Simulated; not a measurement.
# YbGe2Ru2 (I4/mmm): single point with PBEsol

Aim: the single point of YbGe2Ru2 with PBEsol.

All numbers are computed with an electronic-structure code; they aren't measurements. Logs are shortened: lines on timing, memory, paths and dates and some standing lists are left out, and cuts for length are marked.

**1. The crystal as given**

It takes space group I4/mmm (No. 139, tetragonal). Conventional cell: a = 4.203 Å, b = 4.203 Å, c = 9.763 Å, α = 90.00°, β = 90.00°, γ = 90.00°. Around Yb (site symmetry 4/mmm) lie 10 Ge at 3.21 to 3.66 Å and 8 Ru at 3.22 Å. Ru (site symmetry -4m2) has 4 Ge at 2.43 Å as nearest neighbours. Ge (site symmetry 4mm) is surrounded by 4 Ru at 2.43 Å and 1 Ge at 2.44 Å.

**2. Single point, PBEsol, collinear spin, ferromagnetic start**

Contents of input.yaml:

```yaml
crystal:
  lattice:
    - [-2.1015, 2.1015, 4.8815]
    - [2.1015, -2.1015, 4.8815]
    - [2.1015, 2.1015, -4.8815]
  atoms:
    - { symbol: Yb, position: [0.0, 0.0, 0.0], spin: 2.0 }
    - { symbol: Ru, position: [0.25, 0.75, 0.5], spin: 2.0 }
    - { symbol: Ru, position: [0.75, 0.25, 0.5], spin: 2.0 }
    - { symbol: Ge, position: [0.625, 0.625, 0.0] }
    - { symbol: Ge, position: [0.375, 0.375, 0.0] }
hamiltonian:
  xc: pbesol
  pseudopotentials: { kind: paw }
magnetization:
  spin_polarized: true
  initial_magnetization: 6.0
  spin_locking: { lock_magnetization: hard }
kpoints:
  mp_grid: { grid: [8, 8, 8] }
scf:
  occupations: { method: fermi_dirac, width: 0.05 }
  lower_state_search: "off"
output:
  forces: true
  stress: true
  eigenvalues: true
```

Potentials or basis: built-in PAW.

Run with:

```console
dft run input.yaml --threads 2 --pin off --max-ram 5632MiB --backend cpu --events-out ev --progress --plain --runs-dir out
```

Log:

```text
Warning: output.stress: scf.convergence.dr2_threshold = 1e-7 eV (the SCF's general default) is looser than the 5e-10 eV advised for a printed stress (1e-10 eV for each atom of the cell: 5). What an SCF threshold leaves in a stress goes as its square root, and in the free energy as the threshold itself, and one threshold admits the most on a small cell: of the crystals measured, under no hybrid functional and no lock of the moments, on runs that ended without the residual-converged pass, on stresses that held no estimate of that error, the worst erred by over 100 MPa in a component at 1e-7 eV an atom and by under 5 at 1e-10. Set scf.convergence.dr2_threshold to 5e-10 eV or tighter. The threshold is an SCF's pass mark: one that does not reach it within its budget of iterations ends unconverged, or closes short of it on a stop that the run arms, and scf.convergence.dr2_threshold's page says what that costs each kind of run
Warning: RAYON_NUM_THREADS=2 ignored (pool sized by the plan → 2); use --threads N
Engine: dft, aarch64-unknown-linux-gnu
Pseudopotentials: kind: paw
Pseudopotential: Yb, paw, valence charge 24, recommended cutoff 420 eV (normal), Yb.paw
Pseudopotential: Ru, paw, valence charge 16, recommended cutoff 420 eV (normal), Ru.paw
Pseudopotential: Ge, paw, valence charge 14, recommended cutoff 420 eV (normal), Ge.paw
Functional definition: PBEsol
  exchange = pbesol_x
  correlation = pbesol_c
Crystal: 5 atoms, lattice volume = 86.233 Å³
Basis set: ecut = 420 eV, 1661 PW (Γ), exchange–correlation on 80×80×80 points (8 copies of the dense FFT grid, shifted against one another)
Bands: 54, of which v1, the nominal top of the filled ones, is band 42 counted from 1 (41 counted from 0)
Symmetry: 16 space group operations
Space group: I4/mmm (ITA 139), of the structure as read, at distance tolerance 4.4e-5 Å
Magnetic group: BNS 139.531 (UNI 1191), of the structure as read, at distance tolerance 4.4e-5 Å
k-points: 59 of 512
Non-local potential: Yb, projectors of the file, l = 0: 3, l = 1: 2, l = 2: 2, l = 3: 3
Non-local potential: Ru, projectors of the file, l = 0: 3, l = 1: 2, l = 2: 2, l = 3: 1
Non-local potential: Ge, projectors of the file, l = 0: 2, l = 1: 2, l = 2: 3, l = 3: 1
PAW form: soft (Blöchl's): semilocal exchange-correlation on the pseudo side does not see the compensation charge
PAW frozen core: Yb, regenerated for the run's functional, and the local potential with it (the file was generated under x = pbe(κ = 0.804, μ = 0.2195149727645171), c = pbe(β = 0.06672455060314922))
PAW frozen core: Ru, regenerated for the run's functional, and the local potential with it (the file was generated under x = pbe(κ = 0.804, μ = 0.2195149727645171), c = pbe(β = 0.06672455060314922))
PAW frozen core: Ge, regenerated for the run's functional, and the local potential with it (the file was generated under x = pbe(κ = 0.804, μ = 0.2195149727645171), c = pbe(β = 0.06672455060314922))
PAW one-centre angular grid: Yb, 590 points (default); XC on 64 Gauss nodes
PAW one-centre angular grid: Ru, 590 points (default); XC on 64 Gauss nodes
PAW one-centre angular grid: Ge, 590 points (default); XC on 64 Gauss nodes
Initial density: superposition of atomic densities (chi_scale 0.1, normalization cell)
Starting moments: Σ|m| = 6 μB on 3 of 5 sites
Initial wavefunctions: pseudopotential atomic-orbital guess
Functional: x = pbesol(κ = 0.804, μ = 0.12345679012345678), c = pbesol(β = 0.046)
SCF iter   1: F=—  HF=-33820.083647 eV  |F-HF|=—  |Δ(HF+E_count)|=         —  Δρ=3.33e-1 (↑7.56e-2 ↓3.33e-1)  dr2=1.41e2  dr2_m=1.61e1  M=6.000 μB ∫|m|=6.024 μB  β_m=0.30  ethr=3.10e-3  ⟨swp⟩=6.1  Hψ=23469  notcnv=0  defer=2
preconditioner: auto → Kerker (q_TF=auto, 2.716 Å⁻¹)  [metal: Δε(μ)=0.000 eV  Ē_g=16.075 eV  σ=0.050 eV  W_gap=0.00  n_scr=32 (ndim 8)  ℏωp=32.5 eV  f_vac=0.000  D(μ)=27.37/eV (n_scr^D=606)]
spin=Collinear: Kerker preconditioning applied to the charge; magnetization (m = ρ↑ − ρ↓) channel mixes plain (no charge-response kernel on spin).
SCF iter   2: F=—  HF=-33843.416312 eV  |F-HF|=—  |Δ(HF+E_count)|=    2.33e1  Δρ=2.22e-1 (↑4.96e-2 ↓2.22e-1)  dr2=4.87e1  dr2_m=9.84e0  M=6.000 μB ∫|m|=6.000 μB  β_m=0.24  ethr=3.10e-3  ⟨swp⟩=4.0  Hψ=17492  notcnv=0  defer=265
SCF iter   3: F=—  HF=-33822.278258 eV  |F-HF|=—  |Δ(HF+E_count)|=    2.11e1  Δρ=1.70e-1 (↑3.92e-2 ↓1.70e-1)  dr2=2.17e1  dr2_m=7.00e0  M=6.000 μB ∫|m|=6.000 μB  β_m=0.57  ethr=3.10e-3  ⟨swp⟩=3.7  Hψ=17482  notcnv=0  defer=378
[... 13 lines left out ...]
SCF iter  17: F=—  HF=-33815.208174 eV  |F-HF|=—  |Δ(HF+E_count)|=   9.59e-6  Δρ=6.59e-4 (↑2.41e-5 ↓6.59e-4)  dr2=4.33e-4  dr2_m=8.19e-5  M=6.000 μB ∫|m|=6.000 μB  β_m=0.73  ethr=1.01e-6  ⟨swp⟩=1.4  Hψ=6262  notcnv=0  defer=411
SCF iter  18: F=—  HF=-33815.208162 eV  |F-HF|=—  |Δ(HF+E_count)|=   1.21e-5  Δρ=1.16e-4 (↑6.40e-6 ↓1.16e-4)  dr2=1.36e-5  dr2_m=2.63e-6  M=6.000 μB ∫|m|=6.000 μB  β_m=0.86  ethr=5.15e-7  ⟨swp⟩=1.2  Hψ=6089  notcnv=0  defer=411
SCF iter  19: F=—  HF=-33815.208163 eV  |F-HF|=—  |Δ(HF+E_count)|=   1.10e-6  Δρ=8.32e-5 (↑3.44e-6 ↓8.32e-5)  dr2=6.77e-6  dr2_m=1.30e-6  M=6.000 μB ∫|m|=6.000 μB  β_m=0.93  ethr=1.62e-8  ⟨swp⟩=1.8  Hψ=8220  notcnv=0  defer=411
iter 20 met the thresholds in force, and the SCF goes on: an eigenvalue changes by 1.60 meV, over its tolerance of 0.50 meV (output.eigenvalues, Limitations)
SCF iter  20: F=-33815.208163 eV  HF=-33815.208163 eV  |F-HF|=6.82e-8  |Δ(HF+E_count)|=   1.18e-7  Δρ=3.54e-6 (↑1.06e-6 ↓3.54e-6)  dr2=7.44e-9  dr2_m=2.14e-9  M=6.000 μB ∫|m|=6.000 μB  β_m=0.86  ethr=1.19e-10  ⟨swp⟩=11.1  Hψ=34713  notcnv=0
SCF iter  21: F=-33815.208163 eV  HF=-33815.208163 eV  |F-HF|=3.90e-9  |Δ(HF+E_count)|=   1.10e-8  Δρ=1.90e-6 (↑3.49e-7 ↓1.90e-6)  dr2=1.21e-9  dr2_m=7.30e-10  M=6.000 μB ∫|m|=6.000 μB  ethr=8.85e-12  ⟨swp⟩=2.4  Hψ=22382  notcnv=0
SCF 1 converged in 21 iterations: F = -33815.208163 eV  dr2 = 1.21e-9
SCF converged after 21 iterations
Stability checked in part: among states of this total moment the steps that led to this state did not find it unstable. No probe was made; neither looks for a lower state of another moment (fixed_total_moment; see scf.lower_state_search)
an eigenvalue changed by more than its tolerance at an iteration that met the thresholds in force, so the SCF went on 1 time: the last check found none over its tolerance
Magnetization: 6.0000 μB (45.0000 up, 39.0000 down)
Absolute magnetization: 6.0005 μB (∫|ρ↑−ρ↓|, with the PAW one-centre terms)
Spin contamination: 0.0136 ħ² per cell (⟨S²⟩ above its minimum at these occupations)
Per-site moments (μB) at R_I (Å): [(0.8860291058106832, 1.3252694589592326), (1.672507843129408, 1.0024358877871118), (1.6725078431294078, 1.0024358877871118), (0.12266422579078635, 1.0024358877871118), (0.1226642257907864, 1.0024358877871118)]
Free energy (F): -33815.208163 eV
Harris-Foulkes:  -33815.208163 eV  (|F-HF|=3.90e-9)
Internal energy: -33815.129783 eV  (E = F + TS)
E sigma→0 (E₀):  -33815.168973 eV
Entropy (-TS):   -0.078380 eV (-15.676 meV/atom)
Fermi energy:    16.807290 (↑ 18.108086, ↓ 15.506494) eV
--- Per-component energies (eV) ---
  E_band       = -258.942693
  E_kinetic    = 1626.444947
  E_local      = -12481.734405  (includes V_loc(G=0)·N_el)
  E_nonlocal   = 2069.766864
  E_hartree    = 5143.345818
  E_xc         = -698.761018
  E_vxc        = -819.883065  (∫ρ·V_xc dr)
  E_paw        = -17984.320139  (= ΣΔE_a)
  E_vpaw       = -940.230378  (= ΣTr[D̂ρ^β])
  E_aug_tail   = 0.000219  (compensation charges beyond the density's cutoff)
  E_ewald      = -11493.343728
  E_core_change = 3.471658  (= ΣΔE_core)
  E_smearing   = -0.078380  (= −TS)
  E_closure    = 0.000000  (closes the sum)
  Σ components = -33815.208163   (vs F -33815.208163, Δ=0.00e0)
--- Forces (eV/Å), atoms counted from 1 ---
  atom   1  Yb     0.00000000     0.00000000     0.00000000
  atom   2  Ru     0.00000000    -0.00000000     0.00000000
  atom   3  Ru    -0.00000000     0.00000000     0.00000000
  atom   4  Ge     0.00000000     0.00000000    -1.18973638
  atom   5  Ge     0.00000000     0.00000000     1.18973638
  max |Σ_I F_I| component: 4.44e-16 eV/Å
--- Stress (GPa, compression-positive) ---
        8.580823       0.000000       0.000000
        0.000000       8.580823       0.000000
        0.000000       0.000000      14.771397
  P = ⅓ Tr σ = 10.6443 GPa (106.443 kbar)
--- Band table (eV; the first three rows and the last of 118) ---
  k-point 0 ↑: bands = ["-56.6275", "-56.5939", "-35.5975", "-26.8506", "-26.8506", "-26.6736", "-26.6591", "-26.6591", "-26.6290", "-7.7574", "-7.7551", "-7.7551", "-7.6748", "-7.5594", "-7.5594", "-7.5162", "-7.5109", "-7.4926", "-7.4870", "-7.4870", "-7.4700", "-7.4081", "5.0016", "8.0402", "10.3835", "11.8207", "11.8207", "12.1283", "13.6499", "14.1241", "14.1241", "14.4017", "14.7850", "14.7850", "14.8500", "14.8628", "14.8628", "14.8715", "15.0977", "15.1542", "15.3710", "15.7914", "15.7914", "16.7311", "16.8160", "19.2549", "19.2549", "19.5132", "20.4057", "21.3779", "22.5755", "23.1796", "23.3451", "23.3451"]
  k-point 1 ↑: bands = ["-56.6251", "-56.5964", "-35.5972", "-26.8546", "-26.8201", "-26.6914", "-26.6700", "-26.6563", "-26.6320", "-7.7647", "-7.7642", "-7.7544", "-7.6728", "-7.5775", "-7.5592", "-7.5150", "-7.5102", "-7.4887", "-7.4876", "-7.4768", "-7.4701", "-7.4117", "5.2359", "8.1291", "10.6257", "11.4372", "11.9940", "12.3606", "13.1432", "13.7619", "14.4452", "14.6125", "14.6852", "14.7465", "14.8524", "14.8558", "14.8584", "14.8741", "14.9539", "15.1276", "15.1304", "15.2096", "15.7461", "16.5623", "17.1982", "18.0678", "19.9222", "19.9633", "21.1490", "21.7762", "22.5037", "22.8521", "24.0530", "24.1866"]
  k-point 2 ↑: bands = ["-56.6190", "-56.6022", "-35.5967", "-26.8641", "-26.7689", "-26.7460", "-26.6614", "-26.6496", "-26.6393", "-7.7856", "-7.7851", "-7.7525", "-7.6708", "-7.5928", "-7.5578", "-7.5137", "-7.5084", "-7.4931", "-7.4903", "-7.4650", "-7.4647", "-7.4185", "5.7897", "8.3329", "10.6052", "11.6121", "12.4355", "12.5468", "12.7896", "12.7948", "14.1858", "14.4436", "14.4903", "14.6781", "14.8043", "14.8391", "14.8432", "14.8547", "14.9053", "14.9584", "15.0691", "15.1095", "15.6245", "16.1700", "17.4467", "17.4658", "20.3586", "21.2435", "21.2710", "21.6894", "21.7555", "23.0695", "23.1185", "25.0866"]
  k-point 58 ↓: bands = ["-55.3087", "-55.2741", "-35.2596", "-25.4515", "-25.4515", "-25.3351", "-25.2889", "-25.2523", "-25.2523", "-7.6265", "-7.5647", "-7.5647", "-7.4811", "-7.4599", "-7.4513", "-7.4508", "-7.4474", "-7.4470", "-7.4470", "-7.3712", "-7.3712", "-7.3638", "6.4612", "7.0846", "11.2184", "12.9243", "12.9243", "13.2491", "14.0356", "14.2987", "14.2987", "14.8203", "15.2898", "15.2898", "15.2932", "15.3250", "15.3861", "15.4273", "15.4273", "16.8079", "17.0611", "17.0611", "18.0408", "18.1358", "19.6594", "20.3550", "20.4920", "20.8085", "21.7666", "21.7666", "22.8759", "22.8759", "22.9426", "23.7953"]
```

Wall time 45 s (2 threads of Arm Neoverse V1, shared host); peak memory 0.69 GiB.

Results:

```
Free energy     : -33815.2082 eV
Pressure        : 10.6 GPa
Largest force   : 1.190 eV/Å
Net moment      : 6.00 μB per cell
Absolute moment : 6.00 μB per cell
Site moments    : Yb +0.89; Ru +1.67; Ge +0.12 μB
```

Forces on the atoms (eV/Å):
```
Yb   0.000  0.000  0.000
Ru   0.000  0.000  0.000
Ru   0.000  0.000  0.000
Ge   0.000  0.000 -1.190
Ge   0.000  0.000  1.190
```

Caveat: spin-orbit coupling is left out, which moves the levels of the heavy elements; the cell's inner coordinates are idealised or old, which leaves forces on the atoms; the total moment is fixed, so each spin has its own Fermi level; without U or exact exchange the f levels are misplaced, which can close gaps and shift moments and volumes; the PAW data sets come from PBE, with cores solved anew for the run's functional, which leaves a small shift of forces and pressure; the thresholds are loose for stress. The state reached can hang on the start; a lower one may exist.
